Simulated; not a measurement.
# CH₅AsN₂Si: one molecule under many settings, part 2 of 2

Gaussian basis; the settings change from run to run.

### 7 r2SCAN50/6-31G*

Set apart from the defaults: D3(BJ) with three-body dispersion.

in.yaml reads:

```yaml
crystal:
  periodic: [false, false, false]
  atoms:
    - {symbol: N, position_ang: [-2.053830, 0.238138, 0.854449]}
    - {symbol: C, position_ang: [-0.939187, -0.010555, 0.340168]}
    - {symbol: Si, position_ang: [0.453381, 1.059819, -0.383708]}
    - {symbol: N, position_ang: [1.161350, -0.422236, -0.885456]}
    - {symbol: As, position_ang: [0.068647, -1.720117, -0.113737]}
    - {symbol: H, position_ang: [-2.573583, -0.594946, 1.138231]}
    - {symbol: H, position_ang: [0.103509, 2.009695, -1.475843]}
    - {symbol: H, position_ang: [1.191047, 1.822606, 0.663854]}
    - {symbol: H, position_ang: [1.973255, -0.653323, -1.428088]}
    - {symbol: H, position_ang: [0.698610, -1.780182, 1.293028]}
basis:
  gaussian: {orbitals: "6-31G*"}
hamiltonian: {xc: {name: r2SCAN50}, dispersion: d3bjatm}
```

Started as:

```console
$ dft run in.yaml --threads 4 --pin off --events-out ev --progress --plain --max-ram 10444MiB
```

The log of the run, shortened:

```text
Functional definition: r2SCAN50
  name "r2SCAN50"
  cite "Bursch, Neugebauer, Ehlert & Grimme, J. Chem. Phys. 156, 134105 (2022) doi:10.1063/5.0086040"
  cite "Furness, Kaplan, Ning, Perdew & Sun, J. Phys. Chem. Lett. 11, 8208 (2020) doi:10.1021/acs.jpclett.0c02405"
  cite "Furness, Kaplan, Ning, Perdew & Sun, J. Phys. Chem. Lett. 11, 9248 (2020) doi:10.1021/acs.jpclett.0c03077"
  parent r2scan
[...]
1073 factors; integrals over basis functions are off by at most 8.2e-4 eV
[...]
mean field -72802.65464656 eV, -2675.4482108492 hartree, gradient 7.5e-6 eV, S^2 0.000000; 0 other end points of the search recorded, 0 dependent functions left out
reference -72802.65465247 eV, -2675.4482110667 hartree; 36, 36 occupied and 73, 73 virtual orbitals, 1073 factors
Total energy: -72802.76042829 eV, -2675.4520982563 hartree
```

Run time: 3.2 s. Hardware: 4 threads of Intel Xeon Platinum 8259CL at 2.50GHz, shared host.

### 8 RPA/aug-cc-pVTZ

Options: charge -1, multiplicity 2, restricted open-shell orbitals, density fitting with def2-universal-jkfit, correlated electrons set to all.

in.yaml, as its differences from that of step 7:

```diff
@@ -14,3 +14,6 @@
 basis:
-  gaussian: {orbitals: "6-31G*"}
-hamiltonian: {xc: {name: r2SCAN50}, dispersion: d3bjatm}
+  gaussian: {orbitals: aug-cc-pVTZ, fitting: {mean_field: def2-universal-jkfit}}
+total_charge: -1
+magnetization: {spin_polarized: false, initial_magnetization: 1}
+hamiltonian: {xc: {name: r2SCAN}}
+correlation: {method: rpa, electrons: all}
```

The command is unchanged.

The log of the run, shortened:

```text
Functional definition: r2SCAN
  name "r2SCAN"
  cite "Furness, Kaplan, Ning, Perdew & Sun, J. Phys. Chem. Lett. 11, 8208 (2020) doi:10.1021/acs.jpclett.0c02405"
  cite "Furness, Kaplan, Ning, Perdew & Sun, J. Phys. Chem. Lett. 11, 9248 (2020) doi:10.1021/acs.jpclett.0c03077"
  parent r2scan
[...]
713 factors; integrals over basis functions are off by at most 1.1e0 eV
[...]
mean field -72816.65341581 eV, -2675.9626561306 hartree, gradient 9.9e-6 eV, S^2 0.750000; 12 other end points of the search recorded, 0 dependent functions left out
[...]
reference -72731.05212406 eV, -2672.8168666815 hartree; 37, 36 occupied and 325, 326 virtual orbitals, 713 factors
Total energy: -72778.07298729 eV, -2674.5448515333 hartree
```

Run time: 2.7 min. Hardware: 4 threads of Intel Xeon Platinum 8259CL at 2.50GHz, shared host; peak memory 1.7 GiB.

### 9 wB97M-V/STO-3G

This run has coordinates scaled by 1.25.

in.yaml reads:

```yaml
crystal:
  periodic: [false, false, false]
  atoms:
    - {symbol: N, position_ang: [-2.567288, 0.297672, 1.068062]}
    - {symbol: C, position_ang: [-1.173983, -0.013194, 0.425210]}
    - {symbol: Si, position_ang: [0.566726, 1.324773, -0.479635]}
    - {symbol: N, position_ang: [1.451688, -0.527795, -1.106820]}
    - {symbol: As, position_ang: [0.085809, -2.150146, -0.142171]}
    - {symbol: H, position_ang: [-3.216979, -0.743682, 1.422789]}
    - {symbol: H, position_ang: [0.129386, 2.512119, -1.844803]}
    - {symbol: H, position_ang: [1.488808, 2.278258, 0.829818]}
    - {symbol: H, position_ang: [2.466568, -0.816653, -1.785110]}
    - {symbol: H, position_ang: [0.873263, -2.225228, 1.616285]}
basis:
  gaussian: {orbitals: STO-3G}
hamiltonian: {xc: {name: wB97M-V}}
output: {forces: true}
```

The command is unchanged.

The log of the run, shortened:

```text
Functional definition: wB97M-V
  name "wB97M-V"
  cite "Mardirossian & Head-Gordon, J. Chem. Phys. 144, 214110 (2016) doi:10.1063/1.4952647"
  cite "Becke, J. Chem. Phys. 107, 8554 (1997) doi:10.1063/1.475007"
  cite "Vydrov & Van Voorhis, J. Chem. Phys. 133, 244103 (2010) doi:10.1063/1.3521275"
  # Of w^i u^j: cxij and so on, Table III.
[...]
  gx(w, u) = 1 - cx + cx01*u + cx10*w
  gss(w, u) = css00 + css04*u^4 + css10*w + css20*w^2 + css43*w^4*u^3
  gos(w, u) = cos00 + cos10*w + (cos20 + cos21*u)*w^2 + (cos60 + cos61*u)*w^6
[...]
      + integral(e_c_pw_mod_opposite_spin*gos(b97_w_opposite, b97_u_opposite)) + vv10(b, c)
542 factors; integrals over basis functions are off by at most 3.7e-5 eV
200 factors; integrals over basis functions are off by at most 1.2e-6 eV
[...]
Atom 0 at    -2.567288     0.297672     1.068062 Å, force     6.016541    -3.931109    -2.637989 eV/Å
Atom 1 at    -1.173983    -0.013194     0.425210 Å, force    -3.761033    -0.473050     1.658064 eV/Å
Atom 2 at     0.566726     1.324773    -0.479635 Å, force     0.448117    -1.017775    -0.120486 eV/Å
Atom 3 at     1.451688    -0.527795    -1.106820 Å, force    -1.520293    -0.501604     1.091658 eV/Å
Atom 4 at     0.085809    -2.150146    -0.142171 Å, force     2.836510     6.421335     2.825992 eV/Å
Atom 5 at    -3.216979    -0.743682     1.422789 Å, force     3.311525     3.169797    -1.722369 eV/Å
Atom 6 at     0.129386     2.512119    -1.844803 Å, force     1.125091    -3.099449     3.456248 eV/Å
Atom 7 at     1.488808     2.278258     0.829818 Å, force    -2.333195    -2.491275    -3.331647 eV/Å
Atom 8 at     2.466568    -0.816653    -1.785110 Å, force    -4.333486     1.532374     3.066798 eV/Å
Atom 9 at     0.873263    -2.225228     1.616285 Å, force    -1.789778     0.390755    -4.286269 eV/Å
Dipole moment:     0.291231    -0.040379    -0.099594 e Å
```

Run time: 3.4 s. Hardware: 4 threads of Intel Xeon Platinum 8259CL at 2.50GHz, shared host.

Largest force 7.656 eV/Å, dipole 1.49 D.

### 10 BLYP/def2-TZVPP

Options: unrestricted orbitals, D4 dispersion.

in.yaml reads:

```yaml
crystal:
  periodic: [false, false, false]
  atoms:
    - {symbol: N, position_ang: [-2.053830, 0.238138, 0.854449]}
    - {symbol: C, position_ang: [-0.939187, -0.010555, 0.340168]}
    - {symbol: Si, position_ang: [0.453381, 1.059819, -0.383708]}
    - {symbol: N, position_ang: [1.161350, -0.422236, -0.885456]}
    - {symbol: As, position_ang: [0.068647, -1.720117, -0.113737]}
    - {symbol: H, position_ang: [-2.573583, -0.594946, 1.138231]}
    - {symbol: H, position_ang: [0.103509, 2.009695, -1.475843]}
    - {symbol: H, position_ang: [1.191047, 1.822606, 0.663854]}
    - {symbol: H, position_ang: [1.973255, -0.653323, -1.428088]}
    - {symbol: H, position_ang: [0.698610, -1.780182, 1.293028]}
basis:
  gaussian: {orbitals: def2-TZVPP}
magnetization: {spin_polarized: true, initial_magnetization: 0}
hamiltonian: {xc: {name: BLYP}, dispersion: d4}
output: {forces: true}
```

Launched as before.

The log of the run, shortened:

```text
Functional definition: BLYP
  name "BLYP"
  cite "Becke, Phys. Rev. A 38, 3098 (1988) doi:10.1103/PhysRevA.38.3098"
  cite "Lee, Yang & Parr, Phys. Rev. B 37, 785 (1988) doi:10.1103/PhysRevB.37.785"
[...]
1446 factors; their error is unknown
[...]
mean field -72818.63029887 eV, -2676.0353052431 hartree, gradient 4.0e-5 eV, S^2 0.000000; 0 other end points of the search recorded, 0 dependent functions left out
[...]
reference -72818.63066353 eV, -2676.0353186440 hartree; 36, 36 occupied and 217, 217 virtual orbitals, 1446 factors
Total energy: -72819.27310010 eV, -2676.0589277525 hartree
Atom 0 at    -2.053830     0.238138     0.854449 Å, force    -0.579524     0.383401     0.233612 eV/Å
Atom 1 at    -0.939187    -0.010555     0.340168 Å, force     0.349986     0.244739    -0.117525 eV/Å
Atom 2 at     0.453381     1.059819    -0.383708 Å, force    -0.007074     0.477262     0.013510 eV/Å
Atom 3 at     1.161350    -0.422236    -0.885456 Å, force     0.325185     0.243129    -0.267057 eV/Å
Atom 4 at     0.068647    -1.720117    -0.113737 Å, force    -0.233736    -1.107024    -0.114380 eV/Å
Atom 5 at    -2.573583    -0.594946     1.138231 Å, force    -0.244008    -0.244470     0.138199 eV/Å
Atom 6 at     0.103509     2.009695    -1.475843 Å, force    -0.009118     0.056473    -0.044068 eV/Å
Atom 7 at     1.191047     1.822606     0.663854 Å, force     0.024194     0.045291     0.045385 eV/Å
Atom 8 at     1.973255    -0.653323    -1.428088 Å, force     0.270473    -0.078493    -0.177508 eV/Å
Atom 9 at     0.698610    -1.780182     1.293028 Å, force     0.103619    -0.020306     0.289834 eV/Å
Dipole moment:     0.230650    -0.263787    -0.110622 e Å
```

Run time: 4.8 s. Hardware: 4 threads of Intel Xeon Platinum 8259CL at 2.50GHz, shared host.

Largest force 1.137 eV/Å, dipole 1.76 D, ⟨S²⟩ 0.000.

### 11 The runs in one table

```
              level  charge  multiplicity  geometry  functions  energy (eV)     time
    B3LYP5/def2-SVP       0             3   relaxed        117   -72794.310    7.5 s
B97M-V/ANO-RCC-VTZP      -1             2    shaken        237   -73494.338  1.8 min
     revPBE/cc-pVDZ       1             2   relaxed        112   -72800.197    2.6 s
      wB97X-V/6-31G       0             1    shaken         79   -72793.494    2.6 s
  SPW92/aug-cc-pVDZ       0             1    scaled        177   -73195.944    2.5 s
    r2SCAN50/6-31G*       0             1   relaxed        109   -72802.760    3.2 s
    RPA/aug-cc-pVTZ      -1             2   relaxed        362   -72778.073  2.7 min
     wB97M-V/STO-3G       0             1    scaled         47   -71973.964    3.4 s
    BLYP/def2-TZVPP       0             1   relaxed        253   -72819.273    4.8 s
```

### 12 What came out

This closing draws on all 2 parts.

```
                                         quantity                     value
                                             runs                         9
                                         quickest  SPW92/aug-cc-pVDZ, 2.5 s
                                          slowest  RPA/aug-cc-pVTZ, 2.7 min
spread of total energies, same state and geometry                   16.5 eV
```

RPA/aug-cc-pVTZ took 65 times as long as SPW92/aug-cc-pVDZ. The jobs differ in tasks and options as well as level. At the PBE0-D4/def2-TZVP geometry and in the same state, the sound runs without point charges leave forces up to 1.14 eV/Å (BLYP/def2-TZVPP), against 7.7 eV/Å where the atoms were moved.
